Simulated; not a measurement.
**Si: one candidate of a structure search**

Where does this trial cell of Si go when cell and atoms are let free?

Computed with an electronic-structure code (DFT PBE, scalar-relativistic, plane waves, PAW, unless a step's input says otherwise).

1 further run of the same task is left out (it didn't finish).

### 1 Starting point

It takes space group P6_3/mmc (No. 194, hexagonal). Conventional cell: a = 7.368 Å, b = 7.368 Å, c = 7.512 Å, α = 90.00°, β = 90.00°, γ = 120.00°. Si (site symmetry m) has 4 Si at 2.17 to 2.34 Å as nearest neighbours.

As a file:

```cif
data_structure
_symmetry_space_group_name_H-M 'P 1'
_symmetry_Int_Tables_number 1
_cell_length_a 7.3682
_cell_length_b 7.3682
_cell_length_c 7.5124
_cell_angle_alpha 90.000
_cell_angle_beta 90.000
_cell_angle_gamma 120.000
_cell_volume 353.21
loop_
_atom_site_label
_atom_site_type_symbol
_atom_site_fract_x
_atom_site_fract_y
_atom_site_fract_z
_atom_site_occupancy
Si1 Si 0.56854 0.13708 0.60347 1
Si2 Si 0.43146 0.56854 0.10347 1
Si3 Si 0.56854 0.43146 0.60347 1
Si4 Si 0.86292 0.43146 0.60347 1
Si5 Si 0.43146 0.56854 0.39653 1
Si6 Si 0.13708 0.56854 0.39653 1
Si7 Si 0.86292 0.43146 0.89653 1
Si8 Si 0.43146 0.86292 0.39653 1
Si9 Si 0.43146 0.86292 0.10347 1
Si10 Si 0.56854 0.13708 0.89653 1
Si11 Si 0.56854 0.43146 0.89653 1
Si12 Si 0.13708 0.56854 0.10347 1
```

The cell is invented: 4-connected net of one element (P6_3/mmc, No. 194). Lengths come from tabulated atomic sizes and are only a guess.

### 2 A first look at the guess

Contents of input.yaml:

```yaml
crystal:
  lattice:
    - [7.36821503, 0.0, 0.0]
    - [-3.68410752, 6.3810614, 0.0]
    - [0.0, 0.0, 7.51235017]
  atoms:
    - { symbol: Si, position: [0.56854244, 0.13708487, 0.60346681] }
    - { symbol: Si, position: [0.43145756, 0.56854244, 0.10346681] }
    - { symbol: Si, position: [0.56854244, 0.43145756, 0.60346681] }
    - { symbol: Si, position: [0.86291513, 0.43145756, 0.60346681] }
    - { symbol: Si, position: [0.43145756, 0.56854244, 0.39653319] }
    - { symbol: Si, position: [0.13708487, 0.56854244, 0.39653319] }
    - { symbol: Si, position: [0.86291513, 0.43145756, 0.89653319] }
    - { symbol: Si, position: [0.43145756, 0.86291513, 0.39653319] }
    - { symbol: Si, position: [0.43145756, 0.86291513, 0.10346681] }
    - { symbol: Si, position: [0.56854244, 0.13708487, 0.89653319] }
    - { symbol: Si, position: [0.56854244, 0.43145756, 0.89653319] }
    - { symbol: Si, position: [0.13708487, 0.56854244, 0.10346681] }
basis:
  ecutwfc: 420
kpoints:
  mp_grid: { grid: [3, 3, 2] }
hamiltonian:
  xc: pbe
scf:
  occupations: { method: gaussian, width: 0.1 }
  lower_state_search: "off"
output:
  forces: true
  stress: true
  eigenvalues: true
```

Command:

```
$ dft run input.yaml --threads 1 --pin off --max-ram 2560MiB --backend cpu --events-out ev --progress --plain --runs-dir out
```

The program printed, cut to the lines that bear on the results:

```text
[...]
SCF converged after 7 iterations
Free energy (F): -7619.847715 eV
[...]
E sigma→0 (E₀):  -7619.843733 eV
Entropy (-TS):   -0.007964 eV (-0.664 meV/atom)
Fermi energy:    3.428532 eV
[...]
--- Forces (eV/Å), atoms counted from 1 ---
  atom   1  Si     0.00000000    -3.87709749    -1.81395028
  atom   2  Si     3.35766492    -1.93854874    -1.81395028
  atom   3  Si    -3.35766492     1.93854874    -1.81395028
  atom   4  Si     3.35766492     1.93854875    -1.81395028
  atom   5  Si     3.35766492    -1.93854874     1.81395028
  atom   6  Si    -3.35766492    -1.93854875     1.81395028
  atom   7  Si     3.35766492     1.93854875     1.81395028
  atom   8  Si    -0.00000000     3.87709749     1.81395028
[...]
--- Stress (GPa, compression-positive) ---
       13.885736       0.000000       0.000000
        0.000000      13.885736       0.000000
        0.000000       0.000000      12.081206
  P = ⅓ Tr σ = 13.2842 GPa (132.842 kbar)
--- Band table (eV; the first three rows and the last of 6) ---
[...]
```

Wall time 8.3 s (1 thread of Intel Xeon at 2.70GHz, shared host); peak memory 0.51 GiB.

Read-out: pressure 13.3 GPa, largest force 4.28 eV/Å, gap on this mesh none (metal). A cheap, loose relaxation comes first.

### 3 Rough relaxation on the coarse mesh

input.yaml: that of step 2 with these lines changed.

```diff
@@ -31 +31,6 @@
   eigenvalues: true
+relax:
+  adjacent_minimum: "off"
+  f_tol: 0.04
+  max_steps: 70
+  cell: { stress_tol: 0.4 }
```

Command:

```
$ dft run input.yaml --threads 1 --pin off --max-ram 2560MiB --backend cpu --events-out ev --progress --plain --runs-dir out
```

The program printed:

```text
Warning: RAYON_NUM_THREADS=1 ignored (pool sized by the plan → 1); use --threads N
Engine: dft, x86_64-unknown-linux-gnu
Pseudopotentials: kind: paw
Pseudopotential: Si, paw, valence charge 4, recommended cutoff 420 eV (normal), Si.paw
Functional definition: PBE
  parameter kappa = 0.804
  parameter beta = 0.06672455060314922
  exchange = pbe_x(kappa = kappa, mu = beta*pi^2/3)
  correlation = pbe_c(beta = beta)
Crystal: 12 atoms, lattice volume = 353.208 Å³
Basis set: ecut = 420 eV, 6901 PW (Γ), exchange–correlation on 100×100×108 points (8 copies of the dense FFT grid, shifted against one another)
Bands: 36, of which v1, the nominal top of the filled ones, is band 24 counted from 1 (23 counted from 0)
Symmetry: 24 space group operations
Space group: P63/mmc (ITA 194), of the structure as read, at distance tolerance 7.1e-5 Å
k-points: 6 of 18
Non-local potential: Si, projectors of the file, l = 0: 2, l = 1: 2, l = 2: 2
PAW form: soft (Blöchl's): semilocal exchange-correlation on the pseudo side does not see the compensation charge
PAW one-centre angular grid: Si, 110 points (default); XC on 64 Gauss nodes
Initial density: superposition of atomic densities (neutral atoms: chi_scale 0, normalization atom), corrected by the library's trained network
Initial wavefunctions: pseudopotential atomic-orbital guess
Functional: x = pbe(κ = 0.804, μ = 0.2195149727645171), c = pbe(β = 0.06672455060314922)
SCF iter   1: F=—  HF=-7619.851429 eV  |F-HF|=—  |Δ(HF+E_count)|=         —  Δρ=3.81e-3  dr2=9.20e-2  ethr=1.77e-3  ⟨swp⟩=12.2  Hψ=1452  notcnv=0
preconditioner: auto → LDOS  [insulator: Δε(μ)=0.884 eV  Ē_g=7.966 eV  σ=0.100 eV  W_gap=0.54  n_scr=52 (ndim 8)  ℏωp=13.7 eV  f_vac=0.160  D(μ)=1.56/eV (n_scr^D=2)  ε∞_Penn≈4.0  β→1.0]
SCF iter   2: F=—  HF=-7619.848390 eV  |F-HF|=—  |Δ(HF+E_count)|=   3.04e-3  Δρ=9.43e-4  dr2=4.23e-3  ethr=1.92e-4  ⟨swp⟩=2.0  Hψ=434  notcnv=0  defer=25
SCF iter   3: F=—  HF=-7619.847570 eV  |F-HF|=—  |Δ(HF+E_count)|=   8.20e-4  Δρ=1.97e-4  dr2=2.87e-4  ethr=8.81e-6  ⟨swp⟩=2.0  Hψ=331  notcnv=0  defer=25
SCF iter   4: F=—  HF=-7619.847557 eV  |F-HF|=—  |Δ(HF+E_count)|=   1.28e-5  Δρ=9.07e-5  dr2=9.66e-5  ethr=5.98e-7  ⟨swp⟩=2.0  Hψ=325  notcnv=0  defer=25
SCF iter   5: F=—  HF=-7619.847715 eV  |F-HF|=—  |Δ(HF+E_count)|=   1.58e-4  Δρ=1.44e-5  dr2=1.57e-6  ethr=2.01e-7  ⟨swp⟩=2.0  Hψ=299  notcnv=0  defer=25
SCF iter   6: F=—  HF=-7619.847715 eV  |F-HF|=—  |Δ(HF+E_count)|=   1.42e-7  Δρ=4.98e-6  dr2=2.00e-7  ethr=3.27e-9  ⟨swp⟩=2.0  Hψ=333  notcnv=0  defer=25
SCF iter   7: F=-7619.847715 eV  HF=-7619.847715 eV  |F-HF|=7.33e-9  |Δ(HF+E_count)|=   2.71e-8  Δρ=9.11e-7  dr2=3.14e-9  ethr=2.08e-10  ⟨swp⟩=14.5  Hψ=1234  notcnv=0
SCF 1 converged in 7 iterations: F = -7619.847715 eV  dr2 = 3.14e-9
relax step   1: F+E_penalty+E_count = -7619.84771506 eV  Δ(F+E_penalty+E_count) = +0.000e0 eV  max|allowed force component| = 3.877e0 eV/Å  Δτ_max = 0.0000 Å  P = +13.284 GPa  Ω = 353.208 Å³  (7 SCF iters, dr2 threshold 1.00e-7 eV, accepted)
Crystal: 12 atoms, lattice volume = 386.229 Å³
Basis set: ecut = 420 eV, 7513 PW (Γ), exchange–correlation on 100×100×108 points (8 copies of the dense FFT grid, shifted against one another)
Initial density: handed on by an earlier stage of this run
Initial wavefunctions: those handed on with the density
iter 1 solved again at ethr=2.30e-3 eV; its pass at ethr=3.10e-3 eV (dr2=1.10e0 eV) is discarded
SCF iter   1: F=—  HF=-7623.077067 eV  |F-HF|=—  |Δ(HF+E_count)|=         —  Δρ=9.19e-3  dr2=1.07e0  ethr=2.30e-3  ⟨swp⟩=1.2  Hψ=1240  notcnv=0
preconditioner: auto → Resta (q_TF=auto, 1.927 Å⁻¹)  ε∞=4.1  [insulator: Δε(μ)=0.414 eV  Ē_g=7.435 eV  σ=0.100 eV  W_gap=0.50  n_scr=58 (ndim 8)  ℏωp=13.1 eV  f_vac=0.233  D(μ)=1.26/eV (n_scr^D=0)  ε∞_Penn≈4.1  vacuum switching on, ρ_ref=4.0e-3 e/Å³]
SCF iter   2: F=—  HF=-7622.782260 eV  |F-HF|=—  |Δ(HF+E_count)|=   2.95e-1  Δρ=3.19e-3  dr2=1.25e-1  ethr=2.23e-3  ⟨swp⟩=2.7  Hψ=385  notcnv=0
SCF iter   3: F=—  HF=-7622.745425 eV  |F-HF|=—  |Δ(HF+E_count)|=   3.68e-2  Δρ=9.27e-4  dr2=9.44e-3  ethr=2.60e-4  ⟨swp⟩=2.7  Hψ=385  notcnv=0  defer=2
SCF iter   4: F=—  HF=-7622.743440 eV  |F-HF|=—  |Δ(HF+E_count)|=   1.99e-3  Δρ=1.88e-4  dr2=3.13e-4  ethr=1.97e-5  ⟨swp⟩=2.0  Hψ=334  notcnv=0  defer=2
SCF iter   5: F=—  HF=-7622.743593 eV  |F-HF|=—  |Δ(HF+E_count)|=   1.53e-4  Δρ=4.74e-5  dr2=1.22e-5  ethr=6.52e-7  ⟨swp⟩=2.5  Hψ=344  notcnv=0  defer=2
SCF iter   6: F=-7622.743599 eV  HF=-7622.743599 eV  |F-HF|=9.42e-8  |Δ(HF+E_count)|=   5.96e-6  Δρ=5.23e-6  dr2=1.94e-7  ethr=2.50e-9  ⟨swp⟩=18.2  Hψ=1365  notcnv=0
the search or the solves at the SCF's close seem to have found levels that the self-consistency loop had missed (the run counts 1). By its estimate they hold under 1e-12 electrons; where the run keeps them, the occupations were computed again with them
SCF 2 converged in 6 iterations: F = -7622.743599 eV  dr2 = 1.94e-7
relax step   2: F+E_penalty+E_count = -7622.74359892 eV  Δ(F+E_penalty+E_count) = -2.896e0 eV  max|allowed force component| = 1.246e0 eV/Å  Δτ_max = 0.0361 Å  P = +4.148 GPa  Ω = 386.229 Å³  energy of the carried Pulay correction = -3.291e-3 eV  (6 SCF iters, dr2 threshold 1.20e-6 eV, accepted)
Crystal: 12 atoms, lattice volume = 420.201 Å³
Basis set: ecut = 420 eV, 8217 PW (Γ), exchange–correlation on 100×100×108 points (8 copies of the dense FFT grid, shifted against one another)
iter 1 solved again at ethr=1.15e-3 eV; its pass at ethr=3.10e-3 eV (dr2=5.50e-1 eV) is discarded
SCF iter   1: F=—  HF=-7623.371493 eV  |F-HF|=—  |Δ(HF+E_count)|=         —  Δρ=6.29e-3  dr2=5.37e-1  ethr=1.15e-3  ⟨swp⟩=1.0  Hψ=1188  notcnv=0
preconditioner: auto → LDOS  [insulator: Δε(μ)=0.266 eV  Ē_g=7.102 eV  σ=0.100 eV  W_gap=0.55  n_scr=58 (ndim 8)  ℏωp=12.6 eV  f_vac=0.241  D(μ)=1.53/eV (n_scr^D=2)  ε∞_Penn≈4.1  β→1.0]
SCF iter   2: F=—  HF=-7623.393012 eV  |F-HF|=—  |Δ(HF+E_count)|=   2.15e-2  Δρ=6.61e-3  dr2=6.38e-1  ethr=1.12e-3  ⟨swp⟩=4.3  Hψ=634  notcnv=0
preconditioner: auto → Resta (q_TF=auto, 1.900 Å⁻¹)  ε∞=4.0  [insulator: Δε(μ)=0.414 eV  Ē_g=7.243 eV  σ=0.100 eV  W_gap=0.50  n_scr=58 (ndim 8)  ℏωp=12.6 eV  f_vac=0.218  D(μ)=1.26/eV (n_scr^D=0)  ε∞_Penn≈4.0  β→0.5]
SCF iter   3: F=—  HF=-7623.211328 eV  |F-HF|=—  |Δ(HF+E_count)|=   1.82e-1  Δρ=1.13e-3  dr2=8.47e-3  ethr=1.12e-3  ⟨swp⟩=3.0  Hψ=441  notcnv=0  defer=16
SCF iter   4: F=—  HF=-7623.209508 eV  |F-HF|=—  |Δ(HF+E_count)|=   1.82e-3  Δρ=1.87e-4  dr2=3.24e-4  ethr=1.76e-5  ⟨swp⟩=2.2  Hψ=368  notcnv=0  defer=17
SCF iter   5: F=—  HF=-7623.209489 eV  |F-HF|=—  |Δ(HF+E_count)|=   1.82e-5  Δρ=4.48e-5  dr2=2.63e-5  ethr=6.74e-7  ⟨swp⟩=2.5  Hψ=345  notcnv=0  defer=17
SCF iter   6: F=—  HF=-7623.209464 eV  |F-HF|=—  |Δ(HF+E_count)|=   2.56e-5  Δρ=1.37e-5  dr2=1.84e-6  ethr=5.49e-8  ⟨swp⟩=2.3  Hψ=318  notcnv=0  defer=17
SCF iter   7: F=-7623.209456 eV  HF=-7623.209457 eV  |F-HF|=5.51e-7  |Δ(HF+E_count)|=   7.26e-6  Δρ=2.88e-6  dr2=1.06e-7  ethr=2.50e-9  ⟨swp⟩=12.5  Hψ=1192  notcnv=0
SCF 3 converged in 7 iterations: F = -7623.209456 eV  dr2 = 1.06e-7
relax step   3: F+E_penalty+E_count = -7623.20945598 eV  Δ(F+E_penalty+E_count) = -4.659e-1 eV  max|allowed force component| = 1.791e-1 eV/Å  Δτ_max = 0.0258 Å  P = -0.713 GPa  Ω = 420.201 Å³  energy of the carried Pulay correction = -6.385e-3 eV  (7 SCF iters, dr2 threshold 1.20e-6 eV, accepted)
Crystal: 12 atoms, lattice volume = 413.188 Å³
Basis set: ecut = 420 eV, 8085 PW (Γ), exchange–correlation on 100×100×108 points (8 copies of the dense FFT grid, shifted against one another)
iter 1 solved again at ethr=2.82e-5 eV; its pass at ethr=3.10e-3 eV (dr2=1.35e-2 eV) is discarded
SCF iter   1: F=—  HF=-7623.233644 eV  |F-HF|=—  |Δ(HF+E_count)|=         —  Δρ=1.12e-3  dr2=1.63e-2  ethr=2.82e-5  ⟨swp⟩=2.2  Hψ=1054  notcnv=0
preconditioner: auto → Resta (q_TF=auto, 1.906 Å⁻¹)  ε∞=4.0  [insulator: Δε(μ)=0.363 eV  Ē_g=7.256 eV  σ=0.100 eV  W_gap=0.50  n_scr=58 (ndim 8)  ℏωp=12.7 eV  f_vac=0.211  D(μ)=1.26/eV (n_scr^D=0)  ε∞_Penn≈4.0]
SCF iter   2: F=—  HF=-7623.229361 eV  |F-HF|=—  |Δ(HF+E_count)|=   4.28e-3  Δρ=4.49e-4  dr2=2.36e-3  ethr=2.82e-5  ⟨swp⟩=2.5  Hψ=347  notcnv=0
SCF iter   3: F=—  HF=-7623.228746 eV  |F-HF|=—  |Δ(HF+E_count)|=   6.15e-4  Δρ=1.32e-4  dr2=2.31e-4  ethr=4.92e-6  ⟨swp⟩=2.7  Hψ=351  notcnv=0
SCF iter   4: F=—  HF=-7623.228621 eV  |F-HF|=—  |Δ(HF+E_count)|=   1.25e-4  Δρ=3.21e-5  dr2=1.45e-5  ethr=4.82e-7  ⟨swp⟩=2.3  Hψ=358  notcnv=0
SCF iter   5: F=-7623.228610 eV  HF=-7623.228612 eV  |F-HF|=2.29e-6  |Δ(HF+E_count)|=   8.49e-6  Δρ=8.27e-6  dr2=7.04e-7  ethr=2.50e-9  ⟨swp⟩=7.2  Hψ=1278  notcnv=0
SCF 4 converged in 5 iterations: F = -7623.228610 eV  dr2 = 7.04e-7
relax step   4: F+E_penalty+E_count = -7623.22861009 eV  Δ(F+E_penalty+E_count) = -1.915e-2 eV  max|allowed force component| = 2.655e-2 eV/Å  Δτ_max = 0.0054 Å  P = +0.081 GPa  Ω = 413.188 Å³  energy of the carried Pulay correction = -5.769e-3 eV  (5 SCF iters, dr2 threshold 1.20e-6 eV, accepted)
Basis set: ecut = 420 eV, 8085 PW (Γ), exchange–correlation on 108×108×108 points (8 copies of the dense FFT grid, shifted against one another)
Initial wavefunctions: pseudopotential atomic-orbital guess (no wavefunctions were taken with the density)
iter 1 solved again at ethr=1.40e-6 eV; its pass at ethr=3.10e-3 eV (dr2=6.70e-4 eV) is discarded
SCF iter   1: F=—  HF=-7623.243109 eV  |F-HF|=—  |Δ(HF+E_count)|=         —  Δρ=1.15e-4  dr2=5.37e-6  ethr=1.40e-6  ⟨swp⟩=3.2  Hψ=1922  notcnv=0
preconditioner: auto → Resta (q_TF=auto, 1.906 Å⁻¹)  ε∞=4.1  [insulator: Δε(μ)=0.349 eV  Ē_g=7.242 eV  σ=0.100 eV  W_gap=0.50  n_scr=58 (ndim 8)  ℏωp=12.7 eV  f_vac=0.216  D(μ)=1.27/eV (n_scr^D=0)  ε∞_Penn≈4.1]
SCF iter   2: F=—  HF=-7623.243060 eV  |F-HF|=—  |Δ(HF+E_count)|=   4.92e-5  Δρ=6.05e-5  dr2=1.65e-6  ethr=1.12e-8  ⟨swp⟩=2.2  Hψ=379  notcnv=0
SCF iter   3: F=—  HF=-7623.243087 eV  |F-HF|=—  |Δ(HF+E_count)|=   2.78e-5  Δρ=2.19e-6  dr2=5.00e-8  ethr=3.44e-9  ⟨swp⟩=2.0  Hψ=361  notcnv=0
SCF iter   4: F=—  HF=-7623.243087 eV  |F-HF|=—  |Δ(HF+E_count)|=   1.29e-7  Δρ=9.93e-7  dr2=1.31e-8  ethr=1.60e-11  ⟨swp⟩=10.5  Hψ=1020  notcnv=0
SCF iter   5: F=-7623.243087 eV  HF=-7623.243087 eV  |F-HF|=4.07e-10  |Δ(HF+E_count)|=   4.96e-8  Δρ=3.20e-7  dr2=4.80e-10  ethr=1.60e-11  ⟨swp⟩=6.3  Hψ=862  notcnv=0
SCF 5 converged in 5 iterations: F = -7623.243087 eV  dr2 = 4.80e-10
relax step   5: F+E_penalty+E_count = -7623.24308718 eV  Δ(F+E_penalty+E_count) = -1.448e-2 eV  max|allowed force component| = 2.519e-2 eV/Å  Δτ_max = 0.0000 Å  P = +0.130 GPa  Ω = 413.188 Å³  stress off target by 1.44e-1 GPa  SCF on the basis re-selected at this cell (its energy is not comparable with the rows above)  (5 SCF iters)
basis re-selected at this cell: Δ(F+E_penalty+E_count) = -1.448e-2 eV, ΔP = +0.049 GPa vs the last step (what re-selecting the basis moved, of the pressure what is left beyond the Pulay correction that the steps carried, after the strain that the cell walked since its last selection, with what the two solves' SCF thresholds leave and, on support functions, any second-order correction that the steps lacked; it is no measure of the basis error at this ecutwfc). The dense FFT grid was sized anew with the basis: this SCF ran on 54×54×54 points, the steps before it on 50×50×54, so part of this shift can come from that change (see relax.cell in the input reference). This SCF's stress stands 1.44e-1 GPa from its target on what of the cell is left free (relax.cell.stress_tol is 4.00e-1 GPa) and its largest allowed force component is 2.52e-2 eV/Å (relax.f_tol is 4.00e-2 eV/Å): within both
SCF converged after 5 iterations
Free energy (F): -7623.243087 eV
Harris-Foulkes:  -7623.243087 eV  (|F-HF|=4.07e-10)
Internal energy: -7623.236749 eV  (E = F + TS)
E sigma→0 (E₀):  -7623.239918 eV
Entropy (-TS):   -0.006338 eV (-0.528 meV/atom)
Fermi energy:    2.399789 eV
--- Per-component energies (eV) ---
  E_band       = -150.283637
  E_kinetic    = 475.943773
  E_local      = -1371.359050  (includes V_loc(G=0)·N_el)
  E_nonlocal   = 310.877397
  E_hartree    = 507.555585
  E_xc         = -656.589217
  E_vxc        = -552.712076  (∫ρ·V_xc dr)
  E_paw        = -6151.702699  (= ΣΔE_a)
  E_vpaw       = -28.144451  (= ΣTr[D̂ρ^β])
  E_aug_tail   = 0.000076  (compensation charges beyond the density's cutoff)
  E_ewald      = -737.962614
  E_smearing   = -0.006338  (= −TS)
  E_closure    = 0.000000  (closes the sum)
  Σ components = -7623.243087   (vs F -7623.243087, Δ=0.00e0)
--- Forces (eV/Å), atoms counted from 1 ---
  atom   1  Si     0.00000000    -0.02518569    -0.01445253
  atom   2  Si     0.02181145    -0.01259285    -0.01445253
  atom   3  Si    -0.02181145     0.01259285    -0.01445253
  atom   4  Si     0.02181145     0.01259285    -0.01445253
  atom   5  Si     0.02181145    -0.01259285     0.01445253
  atom   6  Si    -0.02181145    -0.01259285     0.01445253
  atom   7  Si     0.02181145     0.01259285     0.01445253
  atom   8  Si    -0.00000000     0.02518569     0.01445253
  atom   9  Si    -0.00000000     0.02518569    -0.01445253
  atom  10  Si     0.00000000    -0.02518569     0.01445253
  atom  11  Si    -0.02181145     0.01259285     0.01445253
  atom  12  Si    -0.02181145    -0.01259285    -0.01445253
  max |Σ_I F_I| component: 5.03e-17 eV/Å
--- Stress (GPa, compression-positive) ---
        0.144087       0.000000       0.000000
        0.000000       0.144087       0.000000
        0.000000       0.000000       0.101486
  P = ⅓ Tr σ = 0.1299 GPa (1.299 kbar)
--- Band table (eV; the first three rows and the last of 6) ---
  k-point 0: bands = ["-10.1337", "-9.3502", "-7.8272", "-6.8576", "-6.8576", "-6.2402", "-5.1201", "-5.1201", "-4.7237", "-4.7237", "-3.5902", "-2.4544", "-1.2668", "-0.8911", "-0.8911", "-0.8319", "-0.8145", "-0.8145", "-0.7543", "-0.7543", "1.2529", "1.2529", "2.2046", "2.3995", "2.3995", "2.8348", "3.2008", "3.4529", "3.4529", "3.4996", "3.4996", "4.6640", "4.8314", "5.1451", "5.1451", "5.6665"]
  k-point 1: bands = ["-9.8233", "-9.8233", "-7.0554", "-7.0554", "-6.3611", "-6.3611", "-6.3611", "-6.3611", "-2.8681", "-2.8681", "-2.8681", "-2.8681", "-2.5089", "-2.5089", "-1.6713", "-1.6713", "-0.1911", "-0.1911", "-0.1911", "-0.1911", "1.2229", "1.2229", "1.2229", "1.2229", "3.1391", "3.1391", "3.6900", "3.6900", "3.9271", "3.9271", "3.9271", "3.9271", "4.1677", "4.1677", "5.6085", "5.6085"]
  k-point 2: bands = ["-10.0034", "-9.5647", "-7.6321", "-6.8723", "-6.8561", "-6.5056", "-5.4038", "-5.1349", "-4.6910", "-4.2502", "-2.7833", "-2.4075", "-2.2021", "-1.4890", "-1.3035", "-1.0225", "-0.5084", "-0.3827", "-0.3527", "0.1841", "0.7281", "0.7579", "1.3970", "1.5258", "2.9963", "3.0678", "3.3679", "3.3991", "3.6551", "3.8829", "3.8869", "4.6991", "4.7304", "4.7559", "5.0464", "5.3740"]
  k-point 5: bands = ["-9.7745", "-9.7745", "-7.5765", "-7.5765", "-6.3868", "-6.3868", "-5.2477", "-5.2477", "-4.3582", "-4.3582", "-2.7150", "-2.7150", "-1.6466", "-1.6466", "-1.0883", "-1.0883", "-0.4044", "-0.4044", "-0.0894", "-0.0894", "0.3196", "0.3196", "1.1167", "1.1167", "2.7488", "2.7488", "2.9141", "2.9141", "4.3519", "4.3519", "4.8891", "4.8891", "4.9077", "4.9077", "5.4974", "5.4974"]
--- Relaxed structure (4 steps of the walk, 4 accepted, 1 SCFs on fresh bases) ---
  F+E_penalty+E_count = -7623.24308718 eV   max|allowed force component| = 2.519e-2 eV/Å   (the final SCF, on the basis selected at the relaxed cell)
  cell:  # Å, volume = 413.1884 Å³
    - [7.802714486742078, 3.0569812596243543e-9, 0.0]
    - [-3.9013572460184625, 6.757348962467006, 0.0]
    - [0.0, 0.0, 7.836570892936509]
  atoms:
    - { symbol: Si, position: [0.5651329831143374, 0.13026596622867478, 0.5991389466622032] }
    - { symbol: Si, position: [0.43486701688566254, 0.5651329831143374, 0.09913894666220331] }
    - { symbol: Si, position: [0.5651329831143372, 0.43486701688566254, 0.5991389466622032] }
    - { symbol: Si, position: [0.8697340337713251, 0.43486701688566254, 0.5991389466622032] }
    - { symbol: Si, position: [0.43486701688566254, 0.5651329831143374, 0.40086105333779665] }
    - { symbol: Si, position: [0.13026596622867484, 0.5651329831143375, 0.40086105333779665] }
    - { symbol: Si, position: [0.8697340337713251, 0.43486701688566254, 0.9008610533377968] }
    - { symbol: Si, position: [0.43486701688566254, 0.8697340337713251, 0.40086105333779665] }
    - { symbol: Si, position: [0.43486701688566254, 0.8697340337713251, 0.09913894666220331] }
    - { symbol: Si, position: [0.5651329831143374, 0.13026596622867478, 0.9008610533377968] }
    - { symbol: Si, position: [0.5651329831143372, 0.43486701688566254, 0.9008610533377968] }
    - { symbol: Si, position: [0.13026596622867484, 0.5651329831143375, 0.09913894666220331] }
```

Run time: 48 s. Hardware: 1 thread of Intel Xeon at 2.70GHz, shared host; peak memory 0.57 GiB.

The steps of the relaxation:

| step | energy from step 1 (eV/cell) | largest force component (eV/Å) | pressure (GPa) | volume (Å³) |
| --- | --- | --- | --- | --- |
| 1 | 0.0000 | 3.8771 | 13.28 | 353.21 |
| 2 | -2.8959 | 1.2458 | 4.15 | 386.23 |
| 3 | -3.3617 | 0.1791 | -0.71 | 420.20 |
| 4 | -3.3809 | 0.0266 | 0.08 | 413.19 |
| 5 | -3.3954 | 0.0252 | 0.13 | 413.19 |

Step 1 is the start. Step 5 repeats the geometry before it on a plane-wave basis chosen anew for that cell, so its energy need not be comparable with the rows above.

|  | before | after | change |
| --- | --- | --- | --- |
| a (Å) | 7.368 | 7.803 | +5.9 % |
| b (Å) | 7.368 | 7.803 | +5.9 % |
| c (Å) | 7.512 | 7.837 | +4.3 % |
| volume (Å³/atom) | 29.43 | 34.43 | +17.0 % |
| shortest distance (Å) | 2.169 | 2.348 | +8.3 % |
| space group (0.01 Å) | P6_3/mmc | P6_3/mmc | same |

Forces and stress were held to the start's 24 operations: a distortion of lower symmetry was not tested.

[end of part 1 of 2]
